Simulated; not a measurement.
# TlBr2: one candidate structure

Where does TlBr2 go from the start given, structure listed in a database for this formula (Pnna, No. 52)?

Program: an electronic-structure code. Level of theory: DFT PBE, scalar-relativistic, plane waves, PAW. These are calculated values, not measurements.

## Step 1: The system as given

The structure is orthorhombic, space group Pnna (No. 52). Conventional cell: a = 8.084 Å, b = 10.412 Å, c = 10.603 Å, α = 90.00°, β = 90.00°, γ = 90.00°. Tl (site symmetry 2) has 8 Br at 3.41 to 3.48 Å as nearest neighbours. Tl (site symmetry 2) is surrounded by 4 Br at 2.60 to 2.61 Å. Br (site symmetry 1) is surrounded by 3 Tl at 2.60 to 3.48 Å. Br (site symmetry 1) is surrounded by 3 Tl at 2.61 to 3.47 Å.

As a file:

```cif
data_structure
_symmetry_space_group_name_H-M 'P 1'
_symmetry_Int_Tables_number 1
_cell_length_a 8.0844
_cell_length_b 10.4123
_cell_length_c 10.6033
_cell_angle_alpha 90.000
_cell_angle_beta 90.000
_cell_angle_gamma 90.000
_cell_volume 892.56
loop_
_atom_site_label
_atom_site_type_symbol
_atom_site_fract_x
_atom_site_fract_y
_atom_site_fract_z
_atom_site_occupancy
Tl1 Tl 0.67829 0.25000 0.25000 1
Tl2 Tl 0.82171 0.75000 0.25000 1
Tl3 Tl 0.32171 0.75000 0.75000 1
Tl4 Tl 0.17829 0.25000 0.75000 1
Tl5 Tl 0.25000 0.00000 0.17725 1
Tl6 Tl 0.25000 0.50000 0.32275 1
Tl7 Tl 0.75000 0.00000 0.82275 1
Tl8 Tl 0.75000 0.50000 0.67725 1
Br1 Br 0.35258 0.19345 0.04342 1
Br2 Br 0.35258 0.30655 0.45658 1
Br3 Br 0.14742 0.69345 0.45658 1
Br4 Br 0.14742 0.80655 0.04342 1
Br5 Br 0.64742 0.80655 0.95658 1
Br6 Br 0.64742 0.69345 0.54342 1
Br7 Br 0.85258 0.30655 0.54342 1
Br8 Br 0.85258 0.19345 0.95658 1
Br9 Br 0.99478 0.04628 0.32102 1
Br10 Br 0.99478 0.45372 0.17898 1
Br11 Br 0.50522 0.54628 0.17898 1
Br12 Br 0.50522 0.95372 0.32102 1
Br13 Br 0.00522 0.95372 0.67898 1
Br14 Br 0.00522 0.54628 0.82102 1
Br15 Br 0.49478 0.45372 0.82102 1
Br16 Br 0.49478 0.04628 0.67898 1
```

## Step 2: Probe: one point at the start

input.yaml reads:

```yaml
crystal:
  lattice:
    - [8.08444429, 0.0, 0.0]
    - [0.0, 10.41233567, 0.0]
    - [0.0, 0.0, 10.6033091]
  atoms:
    - { symbol: Tl, position: [0.67828757, 0.25, 0.25] }
    - { symbol: Tl, position: [0.82171243, 0.75, 0.25] }
    - { symbol: Tl, position: [0.32171243, 0.75, 0.75] }
    - { symbol: Tl, position: [0.17828757, 0.25, 0.75] }
    - { symbol: Tl, position: [0.25, 0.0, 0.17725168] }
    - { symbol: Tl, position: [0.25, 0.5, 0.32274832] }
    - { symbol: Tl, position: [0.75, 0.0, 0.82274832] }
    - { symbol: Tl, position: [0.75, 0.5, 0.67725168] }
    - { symbol: Br, position: [0.35258409, 0.1934462, 0.04342093] }
    - { symbol: Br, position: [0.35258409, 0.3065538, 0.45657907] }
    - { symbol: Br, position: [0.14741591, 0.6934462, 0.45657907] }
    - { symbol: Br, position: [0.14741591, 0.8065538, 0.04342093] }
    - { symbol: Br, position: [0.64741591, 0.8065538, 0.95657907] }
    - { symbol: Br, position: [0.64741591, 0.6934462, 0.54342093] }
    - { symbol: Br, position: [0.85258409, 0.3065538, 0.54342093] }
    - { symbol: Br, position: [0.85258409, 0.1934462, 0.95657907] }
    - { symbol: Br, position: [0.99477574, 0.04627722, 0.32102005] }
    - { symbol: Br, position: [0.99477574, 0.45372278, 0.17897995] }
    - { symbol: Br, position: [0.50522426, 0.54627722, 0.17897995] }
    - { symbol: Br, position: [0.50522426, 0.95372278, 0.32102005] }
    - { symbol: Br, position: [0.00522426, 0.95372278, 0.67897995] }
    - { symbol: Br, position: [0.00522426, 0.54627722, 0.82102005] }
    - { symbol: Br, position: [0.49477574, 0.45372278, 0.82102005] }
    - { symbol: Br, position: [0.49477574, 0.04627722, 0.67897995] }
basis:
  ecutwfc: 420
kpoints:
  mp_grid: { grid: [2, 2, 2] }
hamiltonian:
  xc: pbe
scf:
  occupations: { method: gaussian, width: 0.1 }
  lower_state_search: "off"
output:
  forces: true
  stress: true
  eigenvalues: true
```

Command:

```bash
> dft run input.yaml --threads 4 --pin off --max-ram 10240MiB --backend cpu --events-out ev --progress --plain --runs-dir out
```

Output, cut to the lines that bear on the results:

```text
Warning: RAYON_NUM_THREADS=4 ignored (pool sized by the plan → 4); use --threads N
[...]
Pseudopotentials: kind: paw
Pseudopotential: Tl, paw, valence charge 13, recommended cutoff 420 eV (normal), Tl.paw
Pseudopotential: Br, paw, valence charge 7, recommended cutoff 420 eV (normal), Br.paw
Functional definition: PBE
[...]
Crystal: 24 atoms, lattice volume = 892.565 Å³
Basis set: ecut = 420 eV, 17467 PW (Γ), exchange–correlation on 120×144×144 points (8 copies of the dense FFT grid, shifted against one another)
Bands: 132, of which v1, the nominal top of the filled ones, is band 108 counted from 1 (107 counted from 0)
Symmetry: 8 space group operations
Space group: Pnna (ITA 52), of the structure as read, at distance tolerance 9.6e-5 Å
k-points: 8
[...]
SCF iter   1: F=—  HF=-136099.543521 eV  |F-HF|=—  |Δ(HF+E_count)|=         —  Δρ=8.76e-4  dr2=2.49e-2  ethr=1.77e-3  ⟨swp⟩=6.0  Hψ=4261  notcnv=0  defer=36
[...]
SCF iter   7: F=-136099.551624 eV  HF=-136099.551624 eV  |F-HF|=3.67e-9  |Δ(HF+E_count)|=   2.45e-7  Δρ=1.23e-6  dr2=1.71e-8  ethr=4.63e-11  ⟨swp⟩=10.1  Hψ=4612  notcnv=0
[...]
SCF converged after 7 iterations
Free energy (F): -136099.551624 eV
[...]
E sigma→0 (E₀):  -136099.551624 eV
Fermi energy:    2.838962 eV
[...]
--- Forces (eV/Å), atoms counted from 1 ---
  atom   1  Tl    -0.00038126    -0.00000000    -0.00000000
  atom   2  Tl     0.00038126     0.00000000     0.00000000
  atom   3  Tl     0.00038126     0.00000000    -0.00000000
  atom   4  Tl    -0.00038126     0.00000000     0.00000000
  atom   5  Tl    -0.00000000     0.00000000    -0.01183799
  atom   6  Tl     0.00000000     0.00000000     0.01183799
  atom   7  Tl     0.00000000     0.00000000     0.01183799
  atom   8  Tl     0.00000000     0.00000000    -0.01183799
[...]
--- Stress (GPa, compression-positive) ---
        1.091052       0.000000       0.000000
        0.000000       1.090659       0.000000
        0.000000       0.000000       1.042691
  P = ⅓ Tr σ = 1.0748 GPa (10.748 kbar)
--- Band table (eV; the first three rows and the last of 8) ---
[...]
```

Run time: 22 s. Hardware: 4 threads of Intel Xeon Platinum 8259CL at 2.50GHz (Skylake/Cascade Lake), shared host; peak memory 2.8 GiB.

The probe gives pressure 1.1 GPa, largest force 0.16 eV/Å, gap on this mesh 1.71 eV. The gap decides the next run's mesh: 4×4×4 points and a smearing of 0.02 eV.

## Step 3: Relaxing cell and atoms

input.yaml: that of step 2 with these lines changed.

```diff
@@ -33,3 +33,3 @@
 kpoints:
-  mp_grid: { grid: [2, 2, 2] }
+  mp_grid: { grid: [4, 4, 4] }
 hamiltonian:
@@ -37,4 +37,3 @@
 scf:
-  occupations: { method: gaussian, width: 0.1 }
-  lower_state_search: "off"
+  occupations: { method: gaussian, width: 0.02 }
 output:
@@ -43 +42,6 @@
   eigenvalues: true
+relax:
+  adjacent_minimum: "off"
+  f_tol: 0.01
+  max_steps: 80
+  cell: { stress_tol: 0.05 }
```

Command:

```bash
> dft run input.yaml --threads 4 --pin off --max-ram 10240MiB --backend cpu --events-out ev --progress --plain --runs-dir out
```

Output:

```text
Warning: RAYON_NUM_THREADS=4 ignored (pool sized by the plan → 4); use --threads N
Engine: dft, x86_64-unknown-linux-gnu
Pseudopotentials: kind: paw
Pseudopotential: Tl, paw, valence charge 13, recommended cutoff 420 eV (normal), Tl.paw
Pseudopotential: Br, paw, valence charge 7, recommended cutoff 420 eV (normal), Br.paw
Functional definition: PBE
  parameter kappa = 0.804
  parameter beta = 0.06672455060314922
  exchange = pbe_x(kappa = kappa, mu = beta*pi^2/3)
  correlation = pbe_c(beta = beta)
Crystal: 24 atoms, lattice volume = 892.565 Å³
Basis set: ecut = 420 eV, 17467 PW (Γ), exchange–correlation on 120×144×144 points (8 copies of the dense FFT grid, shifted against one another)
Bands: 132, of which v1, the nominal top of the filled ones, is band 108 counted from 1 (107 counted from 0)
Symmetry: 8 space group operations
Space group: Pnna (ITA 52), of the structure as read, at distance tolerance 9.6e-5 Å
k-points: 27 of 64
Non-local potential: Tl, projectors of the file, l = 0: 2, l = 1: 2, l = 2: 2, l = 3: 1
Non-local potential: Br, projectors of the file, l = 0: 2, l = 1: 2, l = 2: 2
PAW form: soft (Blöchl's): semilocal exchange-correlation on the pseudo side does not see the compensation charge
PAW one-centre angular grid: Tl, 590 points (default); XC on 64 Gauss nodes
PAW one-centre angular grid: Br, 110 points (default); XC on 64 Gauss nodes
Initial density: superposition of atomic densities (neutral atoms: chi_scale 0, normalization atom), corrected by the library's trained network
Initial wavefunctions: pseudopotential atomic-orbital guess
Functional: x = pbe(κ = 0.804, μ = 0.2195149727645171), c = pbe(β = 0.06672455060314922)
SCF iter   1: F=—  HF=-136099.551725 eV  |F-HF|=—  |Δ(HF+E_count)|=         —  Δρ=8.91e-4  dr2=2.56e-2  ethr=1.77e-3  ⟨swp⟩=6.3  Hψ=14645  notcnv=0  defer=57
preconditioner: auto → Resta (q_TF=auto, 2.154 Å⁻¹)  ε∞=3.6  [insulator: Δε(μ)=1.684 eV  Ē_g=11.404 eV  σ=0.020 eV  W_gap=1.00  n_scr=156 (ndim 8)  ℏωp=18.3 eV  f_vac=0.075  D(μ)=0.00/eV (n_scr^D=0)  ε∞_Penn≈3.6]
SCF iter   2: F=—  HF=-136099.558667 eV  |F-HF|=—  |Δ(HF+E_count)|=   6.94e-3  Δρ=5.01e-4  dr2=5.84e-3  ethr=1.19e-5  ⟨swp⟩=3.3  Hψ=7800  notcnv=0  defer=459
SCF iter   3: F=—  HF=-136099.558024 eV  |F-HF|=—  |Δ(HF+E_count)|=   6.43e-4  Δρ=1.33e-4  dr2=3.34e-4  ethr=2.70e-6  ⟨swp⟩=2.0  Hψ=4736  notcnv=0  defer=459
SCF iter   4: F=—  HF=-136099.558079 eV  |F-HF|=—  |Δ(HF+E_count)|=   5.55e-5  Δρ=4.93e-5  dr2=4.49e-5  ethr=1.54e-7  ⟨swp⟩=2.0  Hψ=5680  notcnv=0  defer=459
SCF iter   5: F=—  HF=-136099.558332 eV  |F-HF|=—  |Δ(HF+E_count)|=   2.53e-4  Δρ=1.42e-5  dr2=2.78e-6  ethr=2.08e-8  ⟨swp⟩=2.0  Hψ=4483  notcnv=0  defer=459
SCF iter   6: F=—  HF=-136099.558336 eV  |F-HF|=—  |Δ(HF+E_count)|=   3.45e-6  Δρ=3.06e-6  dr2=1.43e-7  ethr=1.28e-9  ⟨swp⟩=2.0  Hψ=5732  notcnv=0  defer=459
SCF iter   7: F=-136099.558336 eV  HF=-136099.558336 eV  |F-HF|=7.16e-9  |Δ(HF+E_count)|=   2.38e-7  Δρ=1.17e-6  dr2=1.95e-8  ethr=4.63e-11  ⟨swp⟩=10.6  Hψ=17863  notcnv=0
SCF 1 converged in 7 iterations: F = -136099.558336 eV  dr2 = 1.95e-8
relax step   1: F+E_penalty+E_count = -136099.55833616 eV  Δ(F+E_penalty+E_count) = +0.000e0 eV  max|allowed force component| = 1.227e-1 eV/Å  Δτ_max = 0.0000 Å  P = +1.071 GPa  Ω = 892.565 Å³  (7 SCF iters, dr2 threshold 1.00e-7 eV, accepted)
[... from here on, the SCF cycles and remarks between the steps are left out ...]
relax step   2: F+E_penalty+E_count = -136099.70347583 eV  Δ(F+E_penalty+E_count) = -1.451e-1 eV  max|allowed force component| = 2.291e-2 eV/Å  Δτ_max = 0.0622 Å  P = +0.163 GPa  Ω = 940.638 Å³  energy of the carried Pulay correction = -6.193e-3 eV  (6 SCF iters, dr2 threshold 2.40e-6 eV, accepted)
relax step   3: F+E_penalty+E_count = -136099.72002960 eV  Δ(F+E_penalty+E_count) = -1.655e-2 eV  max|allowed force component| = 1.029e-2 eV/Å  Δτ_max = 0.0345 Å  P = +0.015 GPa  Ω = 957.512 Å³  energy of the carried Pulay correction = -8.290e-3 eV  (7 SCF iters, dr2 threshold 1.04e-7 eV, accepted)
relax step   4: F+E_penalty+E_count = -136099.72302531 eV  Δ(F+E_penalty+E_count) = -2.996e-3 eV  max|allowed force component| = 5.729e-3 eV/Å  Δτ_max = 0.0213 Å  P = -0.014 GPa  Ω = 965.153 Å³  energy of the carried Pulay correction = -9.228e-3 eV  (7 SCF iters, dr2 threshold 6.62e-9 eV, accepted)
relax step   5: F+E_penalty+E_count = -136099.72419085 eV  Δ(F+E_penalty+E_count) = -1.166e-3 eV  max|allowed force component| = 1.044e-2 eV/Å  Δτ_max = 0.0243 Å  P = -0.026 GPa  Ω = 967.076 Å³  energy of the carried Pulay correction = -9.462e-3 eV  (8 SCF iters, accepted)
relax step   6: F+E_penalty+E_count = -136099.72397786 eV  Δ(F+E_penalty+E_count) = +2.130e-4 eV  max|allowed force component| = 9.539e-3 eV/Å  Δτ_max = 0.0146 Å  P = -0.002 GPa  Ω = 968.082 Å³  energy of the carried Pulay correction = -9.585e-3 eV  (7 SCF iters, dr2 threshold 6.81e-9 eV, accepted)
relax step   7: F+E_penalty+E_count = -136099.73241808 eV  Δ(F+E_penalty+E_count) = -8.440e-3 eV  max|allowed force component| = 8.824e-3 eV/Å  Δτ_max = 0.0000 Å  P = -0.008 GPa  Ω = 968.082 Å³  stress off target by 2.13e-2 GPa  SCF on the basis re-selected at this cell (its energy is not comparable with the rows above)  (5 SCF iters)
basis re-selected at this cell: Δ(F+E_penalty+E_count) = -8.440e-3 eV, ΔP = -0.006 GPa vs the last step (what re-selecting the basis moved, of the pressure what is left beyond the Pulay correction that the steps carried, after the strain that the cell walked since its last selection, with what the two solves' SCF thresholds leave and, on support functions, any second-order correction that the steps lacked; it is no measure of the basis error at this ecutwfc). The dense FFT grid was sized anew with the basis: this SCF ran on 60×75×75 points, the steps before it on 60×72×72, so part of this shift can come from that change (see relax.cell in the input reference). This SCF's stress stands 2.13e-2 GPa from its target on what of the cell is left free (relax.cell.stress_tol is 5.00e-2 GPa) and its largest allowed force component is 8.82e-3 eV/Å (relax.f_tol is 1.00e-2 eV/Å): within both
SCF converged after 5 iterations
Free energy (F): -136099.732418 eV
Harris-Foulkes:  -136099.732418 eV  (|F-HF|=4.07e-10)
Internal energy: -136099.732418 eV  (E = F + TS)
E sigma→0 (E₀):  -136099.732418 eV
Fermi energy:    2.064926 eV
--- Per-component energies (eV) ---
  E_band       = -1086.063477
  E_kinetic    = 4790.560371
  E_local      = -15198.239628  (includes V_loc(G=0)·N_el)
  E_nonlocal   = 3668.712617
  E_hartree    = 5405.455674
  E_xc         = -6051.826399
  E_vxc        = -2759.773727  (∫ρ·V_xc dr)
  E_paw        = -117280.673237  (= ΣΔE_a)
  E_vpaw       = -2398.234307  (= ΣTr[D̂ρ^β])
  E_aug_tail   = 0.000266  (compensation charges beyond the density's cutoff)
  E_ewald      = -11433.722083
  E_smearing   = -0.000000  (= −TS)
  E_closure    = 0.000000  (closes the sum)
  Σ components = -136099.732418   (vs F -136099.732418, Δ=0.00e0)
--- Forces (eV/Å), atoms counted from 1 ---
  atom   1  Tl    -0.00311354     0.00000000     0.00000000
  atom   2  Tl     0.00311354     0.00000000     0.00000000
  atom   3  Tl     0.00311354     0.00000000     0.00000000
  atom   4  Tl    -0.00311354     0.00000000     0.00000000
  atom   5  Tl     0.00000000     0.00000000    -0.00106468
  atom   6  Tl     0.00000000     0.00000000     0.00106468
  atom   7  Tl     0.00000000     0.00000000     0.00106468
  atom   8  Tl     0.00000000     0.00000000    -0.00106468
  atom   9  Br     0.00403776     0.00882393     0.00056053
  atom  10  Br     0.00403776    -0.00882393    -0.00056053
  atom  11  Br    -0.00403776     0.00882393    -0.00056053
  atom  12  Br    -0.00403776    -0.00882393     0.00056053
  atom  13  Br    -0.00403776    -0.00882393    -0.00056053
  atom  14  Br    -0.00403776     0.00882393     0.00056053
  atom  15  Br     0.00403776    -0.00882393     0.00056053
  atom  16  Br     0.00403776     0.00882393    -0.00056053
  atom  17  Br     0.00809461    -0.00202411     0.00059265
  atom  18  Br     0.00809461     0.00202411    -0.00059265
  atom  19  Br    -0.00809461    -0.00202411    -0.00059265
  atom  20  Br    -0.00809461     0.00202411     0.00059265
  atom  21  Br    -0.00809461     0.00202411    -0.00059265
  atom  22  Br    -0.00809461    -0.00202411     0.00059265
  atom  23  Br     0.00809461     0.00202411     0.00059265
  atom  24  Br     0.00809461    -0.00202411    -0.00059265
  max |Σ_I F_I| component: 3.47e-18 eV/Å
--- Stress (GPa, compression-positive) ---
       -0.009995       0.000000       0.000000
        0.000000       0.008212       0.000000
        0.000000       0.000000      -0.021319
  P = ⅓ Tr σ = -0.0077 GPa (-0.077 kbar)
--- Band table (eV; the first three rows and the last of 27) ---
  k-point 0: bands = ["-12.1538", "-12.0471", "-12.0275", "-12.0046", "-12.0018", "-11.9886", "-11.9835", "-11.9536", "-11.9388", "-11.9365", "-11.9264", "-11.9240", "-11.8964", "-11.8938", "-11.8725", "-11.8725", "-8.8993", "-8.8991", "-8.8981", "-8.8975", "-8.8857", "-8.8849", "-8.8838", "-8.8833", "-8.8404", "-8.8400", "-8.8335", "-8.8245", "-8.8220", "-8.8188", "-8.8120", "-8.8112", "-8.8104", "-8.8071", "-8.8054", "-8.8027", "-8.0567", "-8.0547", "-8.0541", "-8.0535", "-8.0532", "-8.0525", "-8.0509", "-8.0500", "-8.0487", "-8.0481", "-8.0473", "-8.0428", "-8.0400", "-8.0378", "-8.0373", "-8.0358", "-8.0328", "-8.0319", "-8.0273", "-8.0269", "-4.0478", "-3.9976", "-3.8996", "-3.8822", "-2.7651", "-2.5573", "-2.3709", "-2.0766", "-1.0200", "-0.8783", "-0.7501", "-0.7362", "-0.7228", "-0.6385", "-0.6286", "-0.6259", "-0.5924", "-0.5728", "-0.2087", "-0.1481", "-0.0769", "0.0081", "0.0918", "0.0918", "0.1340", "0.3441", "0.3633", "0.3987", "0.4144", "0.4802", "0.4998", "0.5358", "0.5460", "0.5786", "0.5966", "0.6006", "0.6342", "0.6635", "0.7138", "0.7693", "0.7857", "0.7889", "0.8311", "0.8700", "0.9133", "0.9350", "0.9552", "0.9704", "1.0471", "1.0689", "1.0958", "1.1157", "2.9735", "3.0771", "3.4856", "3.5319", "5.5338", "5.6094", "5.6560", "5.8873", "5.9897", "6.3481", "6.3704", "6.3918", "6.5293", "6.6776", "6.7963", "6.8472", "7.1367", "7.4844", "7.5075", "7.5310", "7.6297", "7.7413", "7.7995", "7.9782"]
[... 3 lines left out ...]
--- Relaxed structure (6 steps of the walk, 6 accepted, 1 SCFs on fresh bases) ---
  F+E_penalty+E_count = -136099.73241808 eV   max|allowed force component| = 8.824e-3 eV/Å   (the final SCF, on the basis selected at the relaxed cell)
  cell:  # Å, volume = 968.0823 Å³
    - [8.147203626340076, 0.0, 0.0]
    - [0.0, 10.887610924065967, 0.0]
    - [0.0, 0.0, 10.913677674648396]
  atoms:
    - { symbol: Tl, position: [0.6780644656082198, 0.25, 0.25] }
    - { symbol: Tl, position: [0.8219355343917799, 0.7500000000000001, 0.25] }
    - { symbol: Tl, position: [0.32193553439178, 0.7500000000000001, 0.75] }
    - { symbol: Tl, position: [0.17806446560821992, 0.25, 0.75] }
    - { symbol: Tl, position: [0.25, -3.644434566811537e-20, 0.1777236893050464] }
    - { symbol: Tl, position: [0.25, 0.5, 0.3222763106949536] }
    - { symbol: Tl, position: [0.7499999999999999, -3.644434566811528e-20, 0.8222763106949535] }
    - { symbol: Tl, position: [0.7499999999999999, 0.5, 0.6777236893050466] }
    - { symbol: Br, position: [0.3456468204022517, 0.18981495917368413, 0.04768409438420378] }
    - { symbol: Br, position: [0.3456468204022517, 0.310185040826316, 0.4523159056157963] }
    - { symbol: Br, position: [0.1543531795977483, 0.6898149591736842, 0.4523159056157963] }
    - { symbol: Br, position: [0.1543531795977483, 0.8101850408263159, 0.04768409438420378] }
    - { symbol: Br, position: [0.6543531795977483, 0.8101850408263159, 0.952315905615796] }
    - { symbol: Br, position: [0.6543531795977483, 0.6898149591736842, 0.5476840943842037] }
    - { symbol: Br, position: [0.8456468204022515, 0.310185040826316, 0.5476840943842037] }
    - { symbol: Br, position: [0.8456468204022515, 0.18981495917368413, 0.952315905615796] }
    - { symbol: Br, position: [0.9904717672504058, 0.039487799615987244, 0.3167879455394974] }
    - { symbol: Br, position: [0.9904717672504058, 0.46051220038401275, 0.18321205446050265] }
    - { symbol: Br, position: [0.5095282327495941, 0.5394877996159874, 0.18321205446050265] }
    - { symbol: Br, position: [0.5095282327495941, 0.9605122003840127, 0.3167879455394974] }
    - { symbol: Br, position: [0.009528232749594221, 0.9605122003840127, 0.6832120544605026] }
    - { symbol: Br, position: [0.009528232749594221, 0.5394877996159874, 0.8167879455394976] }
    - { symbol: Br, position: [0.49047176725040575, 0.46051220038401275, 0.8167879455394976] }
    - { symbol: Br, position: [0.49047176725040575, 0.039487799615987244, 0.6832120544605026] }
```

Run time: 11 min. Hardware: 4 threads of Intel Xeon Platinum 8259CL at 2.50GHz (Skylake/Cascade Lake), shared host; peak memory 4 GiB.

Step by step:

```csv
step,energy from step 1 (eV/cell),largest force component (eV/Å),pressure (GPa),volume (Å³)
1,0.0000,0.1227,1.07,892.56
2,-0.1451,0.0229,0.16,940.64
3,-0.1617,0.0103,0.01,957.51
4,-0.1647,0.0057,-0.01,965.15
5,-0.1659,0.0104,-0.03,967.08
6,-0.1656,0.0095,0.00,968.08
7,-0.1741,0.0088,-0.01,968.08
```

Step 1 is the start. Step 7 repeats the geometry before it on a plane-wave basis chosen anew for that cell, so its energy need not be comparable with the rows above.

|  | before | after | change |
| --- | --- | --- | --- |
| a (Å) | 8.084 | 8.147 | +0.8 % |
| b (Å) | 10.412 | 10.888 | +4.6 % |
| c (Å) | 10.603 | 10.914 | +2.9 % |
| volume (Å³/atom) | 37.19 | 40.34 | +8.5 % |
| shortest distance (Å) | 2.600 | 2.625 | +1.0 % |
| space group (0.01 Å) | Pnna | Pnna | same |


Forces and stress were held to the start's 8 operations: a distortion of lower symmetry was not tested.

(Part 1 of 2 ends here.)
